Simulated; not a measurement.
# LiB2C2: energies, forces and stress near the listed structure

How do energy, forces, pressure and gap of LiB2C2 change under moves of single atoms, further strains and shifts, swapped elements, distortions that keep the symmetry? Each case is one self-consistent run.

Program: an electronic-structure code. Level of theory: DFT PBE, scalar-relativistic, plane waves, PAW. These are calculated values, not measurements.

## 1. The system as given

Symmetry: P-3m1, No. 164, trigonal system. Conventional cell: a = 2.715 Å, b = 2.715 Å, c = 7.118 Å, α = 90.00°, β = 90.00°, γ = 120.00°. Li (site symmetry -3m) is surrounded by 6 C at 2.33 Å and 6 B at 2.37 Å. B (site symmetry 3m) has 3 C at 1.57 Å as nearest neighbours. C (site symmetry 3m) is surrounded by 3 B at 1.57 Å.

Structure file:

```xyz
5
Lattice="2.7146 0.0000 0.0000 -1.3573 2.3510 0.0000 0.0000 0.0000 7.1181" Properties=species:S:1:pos:R:3 pbc="T T T"
Li    0.0000    0.0000    3.5590
B     0.0000    1.5673    5.3372
B     1.3573    0.7837    1.7808
C     0.0000    1.5673    1.8380
C     1.3573    0.7837    5.2800
```

The structure comes from the Materials Project (structure only).

## 2. Substitution of an element, cell strained: Li → Rb, first probe

Against the listed cell: Rb takes all sites of Li, and lengths are scaled by 1.123 as a first guess of the size; strain xx, yy, zz, yz, xz, xy = -2.8, -2.8, -2.8, +0.0, +0.0, +0.0 %.

File input.yaml:

```yaml
crystal:
  lattice:
    - [2.9628064538, 0.0, 0.0]
    - [-1.4814032269, 2.5658656555, 0.0]
    - [0.0, 0.0, 7.7687575686]
  atoms:
    - { symbol: Rb, position: [0.0, 0.0, 0.5] }
    - { symbol: B, position: [0.33333333, 0.66666667, 0.749813] }
    - { symbol: B, position: [0.66666667, 0.33333333, 0.250187] }
    - { symbol: C, position: [0.33333333, 0.66666667, 0.258219] }
    - { symbol: C, position: [0.66666667, 0.33333333, 0.741781] }
basis:
  ecutwfc: 420
kpoints:
  mp_grid: { grid: [9, 9, 4] }
hamiltonian:
  xc: pbe
scf:
  occupations: { method: gaussian, width: 0.1 }
output:
  forces: true
  stress: true
  eigenvalues: true
```

Command:

```console
dft run input.yaml --threads 1 --pin off --max-ram 1331MiB --backend cpu --events-out ev --progress --plain --runs-dir out
```

Log:

```text
[... 36 lines left out ...]
SCF 1 converged in 7 iterations: F = -4074.382004 eV  dr2 = 5.03e-9
SCF converged after 7 iterations
Free energy (F): -4074.382004 eV
Harris-Foulkes:  -4074.382004 eV  (|F-HF|=5.93e-10)
Internal energy: -4074.378018 eV  (E = F + TS)
E sigma→0 (E₀):  -4074.380011 eV
Entropy (-TS):   -0.003986 eV (-0.797 meV/atom)
Fermi energy:    7.388395 eV
--- Per-component energies (eV) ---
  E_band       = -27.538569
  E_kinetic    = 469.404071
  E_local      = -1200.995345  (includes V_loc(G=0)·N_el)
  E_nonlocal   = 252.735580
  E_hartree    = 419.720743
  E_xc         = -291.899916
  E_vxc        = -333.765680  (∫ρ·V_xc dr)
  E_paw        = -2972.731765  (= ΣΔE_a)
  E_vpaw       = -54.359891  (= ΣTr[D̂ρ^β])
  E_aug_tail   = 0.000007  (compensation charges beyond the density's cutoff)
  E_ewald      = -750.611393
  E_smearing   = -0.003986  (= −TS)
  E_closure    = -0.000000  (closes the sum)
  Σ components = -4074.382004   (vs F -4074.382004, Δ=0.00e0)
--- Forces (eV/Å), atoms counted from 1 ---
  atom   1  Rb    -0.00000000    -0.00000000     0.00000000
  atom   2  B     -0.00000000    -0.00000000     2.70135365
  atom   3  B      0.00000000     0.00000000    -2.70135365
  atom   4  C     -0.00000000    -0.00000000    -2.77521491
  atom   5  C      0.00000000     0.00000000     2.77521491
  max |Σ_I F_I| component: 4.44e-16 eV/Å
--- Stress (GPa, compression-positive) ---
      -10.449316       0.000000       0.000000
        0.000000     -10.449316      -0.000000
        0.000000      -0.000000      56.249413
  P = ⅓ Tr σ = 11.7836 GPa (117.836 kbar)
--- Band table (eV; the first three rows and the last of 43) ---
  k-point 0: bands = ["-20.3160", "-7.7936", "-5.1403", "-1.5927", "-1.5927", "-1.3879", "4.0614", "6.8038", "6.8038", "6.8322", "7.0304", "7.0304", "11.1219", "13.7685", "14.0236", "14.0236"]
  k-point 1: bands = ["-20.3160", "-7.8016", "-5.1036", "-1.5927", "-1.5927", "-1.4718", "4.3364", "6.5041", "6.8089", "6.8089", "7.0253", "7.0253", "11.3550", "13.7692", "14.0151", "14.0151"]
  k-point 2: bands = ["-20.3160", "-7.8096", "-5.0661", "-1.5927", "-1.5927", "-1.5543", "4.7057", "6.0899", "6.8139", "6.8139", "7.0194", "7.0194", "11.5981", "13.7696", "14.0068", "14.0068"]
  k-point 42: bands = ["-18.8934", "-5.9867", "-5.9867", "-3.8372", "-1.7817", "-1.7817", "1.3514", "1.3514", "2.2990", "3.8511", "7.5628", "7.5628", "10.0866", "10.0866", "15.9435", "15.9435"]
```

Wall time 6.1 s (1 thread of an x86-64 CPU, shared host); peak memory 0.35 GiB.

## 3. Substitution of an element, cell strained: Li → Rb

Edit input.yaml of step 2 so:

```diff
@@ -14,3 +14,3 @@
 kpoints:
-  mp_grid: { grid: [9, 9, 4] }
+  mp_grid: { grid: [15, 15, 6] }
 hamiltonian:
```

Command:

```console
dft run input.yaml --threads 1 --pin off --max-ram 1331MiB --backend cpu --events-out ev --progress --plain --runs-dir out
```

Log:

```text
Warning: RAYON_NUM_THREADS=1 ignored (pool sized by the plan → 1); use --threads N
Engine: dft, x86_64-unknown-linux-gnu
Pseudopotentials: kind: paw
Pseudopotential: Rb, paw, valence charge 9, recommended cutoff 420 eV (normal), Rb.paw
Pseudopotential: B, paw, valence charge 3, recommended cutoff 420 eV (normal), B.paw
Pseudopotential: C, paw, valence charge 4, recommended cutoff 420 eV (normal), C.paw
Functional definition: PBE
  parameter kappa = 0.804
  parameter beta = 0.06672455060314922
  exchange = pbe_x(kappa = kappa, mu = beta*pi^2/3)
  correlation = pbe_c(beta = beta)
Crystal: 5 atoms, lattice volume = 59.059 Å³
Basis set: ecut = 420 eV, 1141 PW (Γ), exchange–correlation on 40×40×108 points (8 copies of the dense FFT grid, shifted against one another)
Bands: 17, of which v1, the nominal top of the filled ones, is band 12 counted from 1 (11 counted from 0)
Symmetry: 12 space group operations
Space group: P-3m1 (ITA 164), of the structure as read, at distance tolerance 3.9e-5 Å
k-points: 146 of 1350
Non-local potential: Rb, projectors of the file, l = 0: 3, l = 1: 2, l = 2: 2
Non-local potential: B, projectors of the file, l = 0: 2, l = 1: 2, l = 2: 1
Non-local potential: C, projectors of the file, l = 0: 2, l = 1: 2, l = 2: 1
PAW form: soft (Blöchl's): semilocal exchange-correlation on the pseudo side does not see the compensation charge
PAW one-centre angular grid: Rb, 110 points (default); XC on 64 Gauss nodes
PAW one-centre angular grid: B, 110 points (default); XC on 64 Gauss nodes
PAW one-centre angular grid: C, 110 points (default); XC on 64 Gauss nodes
Initial density: superposition of atomic densities (neutral atoms: chi_scale 0, normalization atom), corrected by the library's trained network
Initial wavefunctions: pseudopotential atomic-orbital guess
Functional: x = pbe(κ = 0.804, μ = 0.2195149727645171), c = pbe(β = 0.06672455060314922)
SCF iter   1: F=—  HF=-4074.395180 eV  |F-HF|=—  |Δ(HF+E_count)|=         —  Δρ=8.28e-3  dr2=8.00e-2  ethr=1.77e-3  ⟨swp⟩=8.5  Hψ=18083  notcnv=0
preconditioner: auto → LDOS  [metal: Δε(μ)=0.076 eV  Ē_g=12.142 eV  σ=0.100 eV  W_gap=0.37  n_scr=4 (ndim 8)  ℏωp=22.1 eV  f_vac=0.089  D(μ)=0.84/eV (n_scr^D=2)  β→1.0]
SCF iter   2: F=—  HF=-4074.387667 eV  |F-HF|=—  |Δ(HF+E_count)|=   7.51e-3  Δρ=4.59e-3  dr2=2.97e-2  ethr=3.48e-4  ⟨swp⟩=2.3  Hψ=5232  notcnv=0  defer=171
SCF iter   3: F=—  HF=-4074.382211 eV  |F-HF|=—  |Δ(HF+E_count)|=   5.46e-3  Δρ=7.68e-4  dr2=5.73e-4  ethr=1.29e-4  ⟨swp⟩=2.0  Hψ=3378  notcnv=0  defer=171
SCF iter   4: F=—  HF=-4074.382166 eV  |F-HF|=—  |Δ(HF+E_count)|=   4.47e-5  Δρ=1.81e-4  dr2=1.27e-5  ethr=2.49e-6  ⟨swp⟩=2.2  Hψ=3517  notcnv=0  defer=171
SCF iter   5: F=—  HF=-4074.382204 eV  |F-HF|=—  |Δ(HF+E_count)|=   3.78e-5  Δρ=3.27e-5  dr2=6.22e-7  ethr=5.54e-8  ⟨swp⟩=2.0  Hψ=4095  notcnv=0  defer=171
SCF iter   6: F=-4074.382204 eV  HF=-4074.382204 eV  |F-HF|=1.88e-8  |Δ(HF+E_count)|=   1.05e-7  Δρ=9.61e-6  dr2=5.26e-8  ethr=4.35e-10  ⟨swp⟩=12.6  Hψ=15549  notcnv=0
SCF 1 converged in 6 iterations: F = -4074.382204 eV  dr2 = 5.26e-8
SCF converged after 6 iterations
Free energy (F): -4074.382204 eV
Harris-Foulkes:  -4074.382204 eV  (|F-HF|=1.88e-8)
Internal energy: -4074.377928 eV  (E = F + TS)
E sigma→0 (E₀):  -4074.380066 eV
Entropy (-TS):   -0.004275 eV (-0.855 meV/atom)
Fermi energy:    7.309018 eV
--- Per-component energies (eV) ---
  E_band       = -27.458397
  E_kinetic    = 469.396949
  E_local      = -1201.048616  (includes V_loc(G=0)·N_el)
  E_nonlocal   = 252.717789
  E_hartree    = 419.798259
  E_xc         = -291.902021
  E_vxc        = -333.769442  (∫ρ·V_xc dr)
  E_paw        = -2972.728902  (= ΣΔE_a)
  E_vpaw       = -54.355357  (= ΣTr[D̂ρ^β])
  E_aug_tail   = 0.000007  (compensation charges beyond the density's cutoff)
  E_ewald      = -750.611393
  E_smearing   = -0.004275  (= −TS)
  E_closure    = -0.000000  (closes the sum)
  Σ components = -4074.382204   (vs F -4074.382204, Δ=0.00e0)
--- Forces (eV/Å), atoms counted from 1 ---
  atom   1  Rb     0.00000000    -0.00000000     0.00000000
  atom   2  B      0.00000000    -0.00000000     2.68960271
  atom   3  B      0.00000000     0.00000000    -2.68960271
  atom   4  C     -0.00000000    -0.00000000    -2.75771334
  atom   5  C      0.00000000     0.00000000     2.75771334
  max |Σ_I F_I| component: 4.44e-16 eV/Å
--- Stress (GPa, compression-positive) ---
      -10.525863       0.000000       0.000000
        0.000000     -10.525863      -0.000000
        0.000000      -0.000000      56.241719
  P = ⅓ Tr σ = 11.7300 GPa (117.300 kbar)
--- Band table (eV; the first three rows and the last of 146) ---
  k-point 0: bands = ["-20.3120", "-7.7898", "-5.1373", "-1.5886", "-1.5886", "-1.3846", "4.0634", "6.8073", "6.8073", "6.8348", "7.0339", "7.0339", "11.1262", "13.7721", "14.0267", "14.0267", "14.2872"]
  k-point 1: bands = ["-20.3120", "-7.7938", "-5.1190", "-1.5886", "-1.5886", "-1.4268", "4.1939", "6.6763", "6.8097", "6.8097", "7.0315", "7.0315", "11.2422", "13.7725", "14.0225", "14.0225", "14.2895"]
  k-point 2: bands = ["-20.3120", "-7.8019", "-5.0818", "-1.5886", "-1.5886", "-1.5100", "4.5047", "6.3172", "6.8149", "6.8149", "7.0257", "7.0257", "11.4793", "13.7729", "14.0141", "14.0141", "14.3025"]
  k-point 145: bands = ["-18.8895", "-5.9822", "-5.9822", "-3.8331", "-1.7780", "-1.7780", "1.3541", "1.3541", "2.3020", "3.8541", "7.5661", "7.5661", "10.0884", "10.0884", "15.9470", "15.9470", "17.6210"]
```

Wall time 16 s (1 thread of an x86-64 CPU, shared host); peak memory 0.43 GiB.

## 4. A distortion that keeps the symmetry

Against the listed cell: strain xx, yy, zz, yz, xz, xy = +0.3, +0.3, +3.3, +0.0, +0.0, +0.0 %; atoms moved by 0.03 Å root mean square, at most 0.05 Å.

File input.yaml:

```yaml
crystal:
  lattice:
    - [2.7227610755, 0.0, 0.0]
    - [-1.3613805377, 2.3579802598, 0.0]
    - [0.0, 0.0, 7.3528775685]
  atoms:
    - { symbol: Li, position: [0.0, 0.0, 0.5] }
    - { symbol: B, position: [0.33333333, 0.66666667, 0.7431528951] }
    - { symbol: B, position: [0.66666667, 0.33333333, 0.2568471049] }
    - { symbol: C, position: [0.33333333, 0.66666667, 0.2579934186] }
    - { symbol: C, position: [0.66666667, 0.33333333, 0.7420065814] }
basis:
  ecutwfc: 420
kpoints:
  mp_grid: { grid: [15, 15, 6] }
hamiltonian:
  xc: pbe
scf:
  occupations: { method: gaussian, width: 0.1 }
output:
  forces: true
  stress: true
  eigenvalues: true
```

Command:

```console
dft run input.yaml --threads 1 --pin off --max-ram 1331MiB --backend cpu --events-out ev --progress --plain --runs-dir out
```

Log:

```text
Warning: RAYON_NUM_THREADS=1 ignored (pool sized by the plan → 1); use --threads N
[... 2 set-up lines as earlier in the session ...]
Pseudopotential: Li, paw, valence charge 3, recommended cutoff 420 eV (normal), Li.paw
[... 7 set-up lines as earlier in the session ...]
Crystal: 5 atoms, lattice volume = 47.207 Å³
Basis set: ecut = 420 eV, 919 PW (Γ), exchange–correlation on 40×40×100 points (8 copies of the dense FFT grid, shifted against one another)
Bands: 14, of which v1, the nominal top of the filled ones, is band 9 counted from 1 (8 counted from 0)
[... 1 set-up line as earlier in the session ...]
Space group: P-3m1 (ITA 164), of the structure as read, at distance tolerance 3.6e-5 Å
k-points: 146 of 1350
Non-local potential: Li, projectors of the file, l = 0: 3, l = 1: 2, l = 2: 1
[... 3 set-up lines as earlier in the session ...]
PAW one-centre angular grid: Li, 110 points (default); XC on 64 Gauss nodes
[... 5 set-up lines as earlier in the session ...]
SCF iter   1: F=—  HF=-1018.404552 eV  |F-HF|=—  |Δ(HF+E_count)|=         —  Δρ=1.07e-2  dr2=3.81e-2  ethr=1.77e-3  ⟨swp⟩=5.9  Hψ=12164  notcnv=0
preconditioner: auto → LDOS  [metal: Δε(μ)=0.022 eV  Ē_g=12.635 eV  σ=0.100 eV  W_gap=0.12  n_scr=4 (ndim 8)  ℏωp=20.9 eV  f_vac=0.042  D(μ)=1.56/eV (n_scr^D=4)  β→1.0]
SCF iter   2: F=—  HF=-1018.393348 eV  |F-HF|=—  |Δ(HF+E_count)|=   1.12e-2  Δρ=3.13e-3  dr2=2.98e-3  ethr=2.24e-4  ⟨swp⟩=2.9  Hψ=4696  notcnv=0  defer=57
SCF iter   3: F=—  HF=-1018.393503 eV  |F-HF|=—  |Δ(HF+E_count)|=   1.55e-4  Δρ=5.44e-4  dr2=1.02e-4  ethr=1.75e-5  ⟨swp⟩=2.3  Hψ=2746  notcnv=0  defer=57
SCF iter   4: F=—  HF=-1018.393524 eV  |F-HF|=—  |Δ(HF+E_count)|=   2.05e-5  Δρ=1.33e-4  dr2=1.72e-5  ethr=6.02e-7  ⟨swp⟩=2.6  Hψ=2864  notcnv=0  defer=57
SCF iter   5: F=—  HF=-1018.393545 eV  |F-HF|=—  |Δ(HF+E_count)|=   2.17e-5  Δρ=3.51e-5  dr2=1.02e-6  ethr=1.01e-7  ⟨swp⟩=2.3  Hψ=2509  notcnv=0  defer=57
SCF iter   6: F=-1018.393545 eV  HF=-1018.393545 eV  |F-HF|=1.39e-8  |Δ(HF+E_count)|=   1.35e-7  Δρ=5.51e-6  dr2=2.21e-8  ethr=5.88e-10  ⟨swp⟩=9.4  Hψ=10163  notcnv=0
SCF 1 converged in 6 iterations: F = -1018.393545 eV  dr2 = 2.21e-8
SCF converged after 6 iterations
Free energy (F): -1018.393545 eV
Harris-Foulkes:  -1018.393545 eV  (|F-HF|=1.39e-8)
Internal energy: -1018.385618 eV  (E = F + TS)
E sigma→0 (E₀):  -1018.389582 eV
Entropy (-TS):   -0.007927 eV (-1.585 meV/atom)
Fermi energy:    4.398787 eV
--- Per-component energies (eV) ---
  E_band       = -95.928248
  E_kinetic    = 296.224715
  E_local      = -566.468355  (includes V_loc(G=0)·N_el)
  E_nonlocal   = 45.491719
  E_hartree    = 183.922130
  E_xc         = -170.443449
  E_vxc        = -208.141586  (∫ρ·V_xc dr)
  E_paw        = -376.336747  (= ΣΔE_a)
  E_vpaw       = -30.881140  (= ΣTr[D̂ρ^β])
  E_aug_tail   = 0.000013  (compensation charges beyond the density's cutoff)
  E_ewald      = -430.775644
  E_smearing   = -0.007927  (= −TS)
  E_closure    = -0.000000  (closes the sum)
  Σ components = -1018.393545   (vs F -1018.393545, Δ=0.00e0)
--- Forces (eV/Å), atoms counted from 1 ---
  atom   1  Li     0.00000000    -0.00000000     0.00000000
  atom   2  B      0.00000000     0.00000000     0.50606683
  atom   3  B     -0.00000000    -0.00000000    -0.50606683
  atom   4  C      0.00000000     0.00000000     0.62497976
  atom   5  C     -0.00000000    -0.00000000    -0.62497976
  max |Σ_I F_I| component: 7.40e-17 eV/Å
--- Stress (GPa, compression-positive) ---
       -2.640380      -0.000000       0.000000
       -0.000000      -2.640380      -0.000000
        0.000000      -0.000000      -1.225825
  P = ⅓ Tr σ = -2.1689 GPa (-21.689 kbar)
--- Band table (eV; the first three rows and the last of 146) ---
  k-point 0: bands = ["-40.5467", "-9.3743", "-9.1549", "-0.6721", "1.0013", "4.9249", "4.9249", "4.9807", "4.9807", "9.2101", "14.2122", "14.2122", "14.5191", "14.5871"]
  k-point 1: bands = ["-40.5467", "-9.3614", "-9.1697", "-0.5837", "0.8658", "4.9272", "4.9272", "4.9781", "4.9781", "9.4915", "13.9213", "14.2186", "14.2186", "14.5790"]
  k-point 2: bands = ["-40.5467", "-9.3267", "-9.2080", "-0.3396", "0.5319", "4.9328", "4.9328", "4.9723", "4.9723", "10.2560", "12.7490", "14.2332", "14.2332", "14.5615"]
  k-point 145: bands = ["-40.4926", "-4.9335", "-4.9335", "-1.7610", "-1.7610", "-1.4538", "-1.3462", "5.0251", "5.0251", "7.3251", "7.3251", "14.1715", "14.8430", "14.8430"]
```

Wall time 10 s (1 thread of an x86-64 CPU, shared host); peak memory 0.39 GiB.

## 5. Changed: pseudopotentials.kind nc, pseudopotentials.accuracy standard, mixing.algorithm msr1, mixing.beta 0.05, ecutwfc left out

Edit input.yaml of step 4 so:

```diff
@@ -11,4 +11,2 @@
     - { symbol: C, position: [0.66666667, 0.33333333, 0.7420065814] }
-basis:
-  ecutwfc: 420
 kpoints:
@@ -17,7 +15,9 @@
   xc: pbe
+  pseudopotentials: { kind: nc, accuracy: standard }
 scf:
   occupations: { method: gaussian, width: 0.1 }
+  mixing: { algorithm: msr1, beta: 0.05 }
 output:
   forces: true
+  eigenvalues: true
   stress: true
-  eigenvalues: true
```

Command:

```console
dft run input.yaml --threads 1 --pin off --max-ram 1331MiB --backend cpu --events-out ev --progress --plain --runs-dir out
```

Log:

```text
Warning: RAYON_NUM_THREADS=1 ignored (pool sized by the plan → 1); use --threads N
[... 1 set-up line as earlier in the session ...]
Pseudopotentials: kind: nc
Pseudopotential: Li, nc, valence charge 3, recommended cutoff 1006.821291 eV (normal), Li.nc.paw (PseudoDojo's, or run here from an input of PseudoDojo's; its table is named by hamiltonian.pseudopotentials.accuracy)
Pseudopotential: B, nc, valence charge 3, recommended cutoff 1034.032677 eV (normal), B.nc.paw (PseudoDojo's, or run here from an input of PseudoDojo's; its table is named by hamiltonian.pseudopotentials.accuracy)
Pseudopotential: C, nc, valence charge 4, recommended cutoff 1115.666836 eV (normal), C.nc.paw (PseudoDojo's, or run here from an input of PseudoDojo's; its table is named by hamiltonian.pseudopotentials.accuracy)
[... 5 set-up lines as earlier in the session ...]
Crystal: 5 atoms, lattice volume = 47.207 Å³
Basis set: ecut = 1115.666836 eV, 4019 PW (Γ), exchange–correlation on 60×60×162 points (8 copies of the dense FFT grid, shifted against one another)
Bands: 14, of which v1, the nominal top of the filled ones, is band 9 counted from 1 (8 counted from 0)
[... 2 set-up lines as earlier in the session ...]
k-points: 146 of 1350
Non-local potential: Li, projectors of the file, l = 0: 2, l = 1: 2
Non-local potential: B, projectors of the file, l = 0: 2, l = 1: 2
Non-local potential: C, projectors of the file, l = 0: 2, l = 1: 2
Initial density: superposition of atomic densities (chi_scale 0.1, normalization cell, long waves kept (reshape's long-wave potential 0.45 eV rms))
[... 2 set-up lines as earlier in the session ...]
SCF iter   1: F=—  HF=-686.684177 eV  |F-HF|=—  |Δ(HF+E_count)|=         —  Δρ=1.09e-1  dr2=7.72e0  ethr=3.10e-3  ⟨swp⟩=6.6  Hψ=14421  notcnv=0
preconditioner: auto → none  [metal: Δε(μ)=0.070 eV  Ē_g=13.166 eV  σ=0.100 eV  W_gap=0.37  n_scr=4 (ndim 8)  ℏωp=20.9 eV  f_vac=0.000  D(μ)=0.59/eV (n_scr^D=2)  sad-step TF]
SCF iter   2: F=—  HF=-686.503240 eV  |F-HF|=—  |Δ(HF+E_count)|=   1.81e-1  Δρ=1.05e-1  dr2=7.30e0  ethr=3.10e-3  ⟨swp⟩=1.0  Hψ=3212  notcnv=0
SCF iter   3: F=—  HF=-684.214660 eV  |F-HF|=—  |Δ(HF+E_count)|=    2.29e0  Δρ=3.28e-2  dr2=1.17e0  ethr=3.10e-3  ⟨swp⟩=5.1  Hψ=7424  notcnv=0  defer=85
SCF iter   4: F=—  HF=-683.929544 eV  |F-HF|=—  |Δ(HF+E_count)|=   2.85e-1  Δρ=1.07e-2  dr2=6.98e-2  ethr=3.10e-3  ⟨swp⟩=3.7  Hψ=5077  notcnv=0  defer=162
SCF iter   5: F=—  HF=-683.924669 eV  |F-HF|=—  |Δ(HF+E_count)|=   4.87e-3  Δρ=6.68e-3  dr2=1.48e-2  ethr=4.11e-4  ⟨swp⟩=2.0  Hψ=2302  notcnv=0  defer=162
SCF iter   6: F=—  HF=-683.928122 eV  |F-HF|=—  |Δ(HF+E_count)|=   3.45e-3  Δρ=1.40e-3  dr2=8.49e-4  ethr=8.72e-5  ⟨swp⟩=2.1  Hψ=2475  notcnv=0  defer=162
SCF iter   7: F=—  HF=-683.928375 eV  |F-HF|=—  |Δ(HF+E_count)|=   2.53e-4  Δρ=1.45e-4  dr2=1.26e-5  ethr=5.00e-6  ⟨swp⟩=2.4  Hψ=2655  notcnv=0  defer=162
SCF iter   8: F=—  HF=-683.928452 eV  |F-HF|=—  |Δ(HF+E_count)|=   7.78e-5  Δρ=5.02e-5  dr2=1.21e-6  ethr=7.44e-8  ⟨swp⟩=2.0  Hψ=3110  notcnv=0  defer=174
SCF iter   9: F=-683.928452 eV  HF=-683.928452 eV  |F-HF|=2.45e-8  |Δ(HF+E_count)|=   1.52e-7  Δρ=1.28e-5  dr2=5.18e-8  ethr=5.88e-10  ⟨swp⟩=12.1  Hψ=14903  notcnv=0
SCF 1 converged in 9 iterations: F = -683.928452 eV  dr2 = 5.18e-8
SCF converged after 9 iterations
Free energy (F): -683.928452 eV
Harris-Foulkes:  -683.928452 eV  (|F-HF|=2.45e-8)
Internal energy: -683.920507 eV  (E = F + TS)
E sigma→0 (E₀):  -683.924480 eV
Entropy (-TS):   -0.007945 eV (-1.589 meV/atom)
Fermi energy:    4.368872 eV
--- Per-component energies (eV) ---
  E_band       = -96.455861
  E_kinetic    = 473.628087
  E_local      = -555.367916  (includes V_loc(G=0)·N_el)
  E_nonlocal   = -135.936979
  E_hartree    = 192.605264
  E_xc         = -228.073319
  E_vxc        = -263.992252  (∫ρ·V_xc dr)
  E_ewald      = -430.775644
  E_smearing   = -0.007945  (= −TS)
  E_closure    = -0.000000  (closes the sum)
  Σ components = -683.928452   (vs F -683.928452, Δ=0.00e0)
--- Forces (eV/Å), atoms counted from 1 ---
  atom   1  Li     0.00000000    -0.00000000     0.00000000
  atom   2  B      0.00000000     0.00000000     0.50788006
  atom   3  B     -0.00000000    -0.00000000    -0.50788006
  atom   4  C      0.00000000     0.00000000     0.62617694
  atom   5  C     -0.00000000    -0.00000000    -0.62617694
  max |Σ_I F_I| component: 2.59e-16 eV/Å
--- Stress (GPa, compression-positive) ---
       -2.747134      -0.000000       0.000000
       -0.000000      -2.747134      -0.000000
        0.000000       0.000000      -1.227536
  P = ⅓ Tr σ = -2.2406 GPa (-22.406 kbar)
--- Band table (eV; the first three rows and the last of 146) ---
  k-point 0: bands = ["-40.5660", "-9.4079", "-9.1894", "-0.6994", "0.9724", "4.8929", "4.8929", "4.9481", "4.9481", "9.1913", "14.2134", "14.2134", "14.4883", "14.5909"]
  k-point 1: bands = ["-40.5660", "-9.3950", "-9.2041", "-0.6113", "0.8373", "4.8952", "4.8952", "4.9457", "4.9457", "9.4726", "13.8966", "14.2203", "14.2203", "14.5826"]
  k-point 2: bands = ["-40.5660", "-9.3604", "-9.2423", "-0.3671", "0.5034", "4.9008", "4.9008", "4.9400", "4.9400", "10.2362", "12.7295", "14.2349", "14.2349", "14.5651"]
  k-point 145: bands = ["-40.5119", "-4.9684", "-4.9684", "-1.7917", "-1.7917", "-1.4909", "-1.3835", "5.0005", "5.0005", "7.3024", "7.3024", "14.1747", "14.8219", "14.8219"]
```

Run time: 41 s. Hardware: 1 thread of an x86-64 CPU, shared host; peak memory 0.56 GiB.

```csv
run,ending,energy change,pressure (GPa),gap (eV),force (eV/Å),cycles,time
step 4,converged,-,-2.2,0.00,0.62,6,10 s
variant,converged,not comparable,-2.2,0.00,0.63,9,41 s
```

After a change of potentials the difference of the totals has no physical meaning; pressure, gap, moments and forces, where computed, barely move. Cost: 9 SCF cycles against 6, 41 s against 10 s.

(Continued in part 2 of 2.)
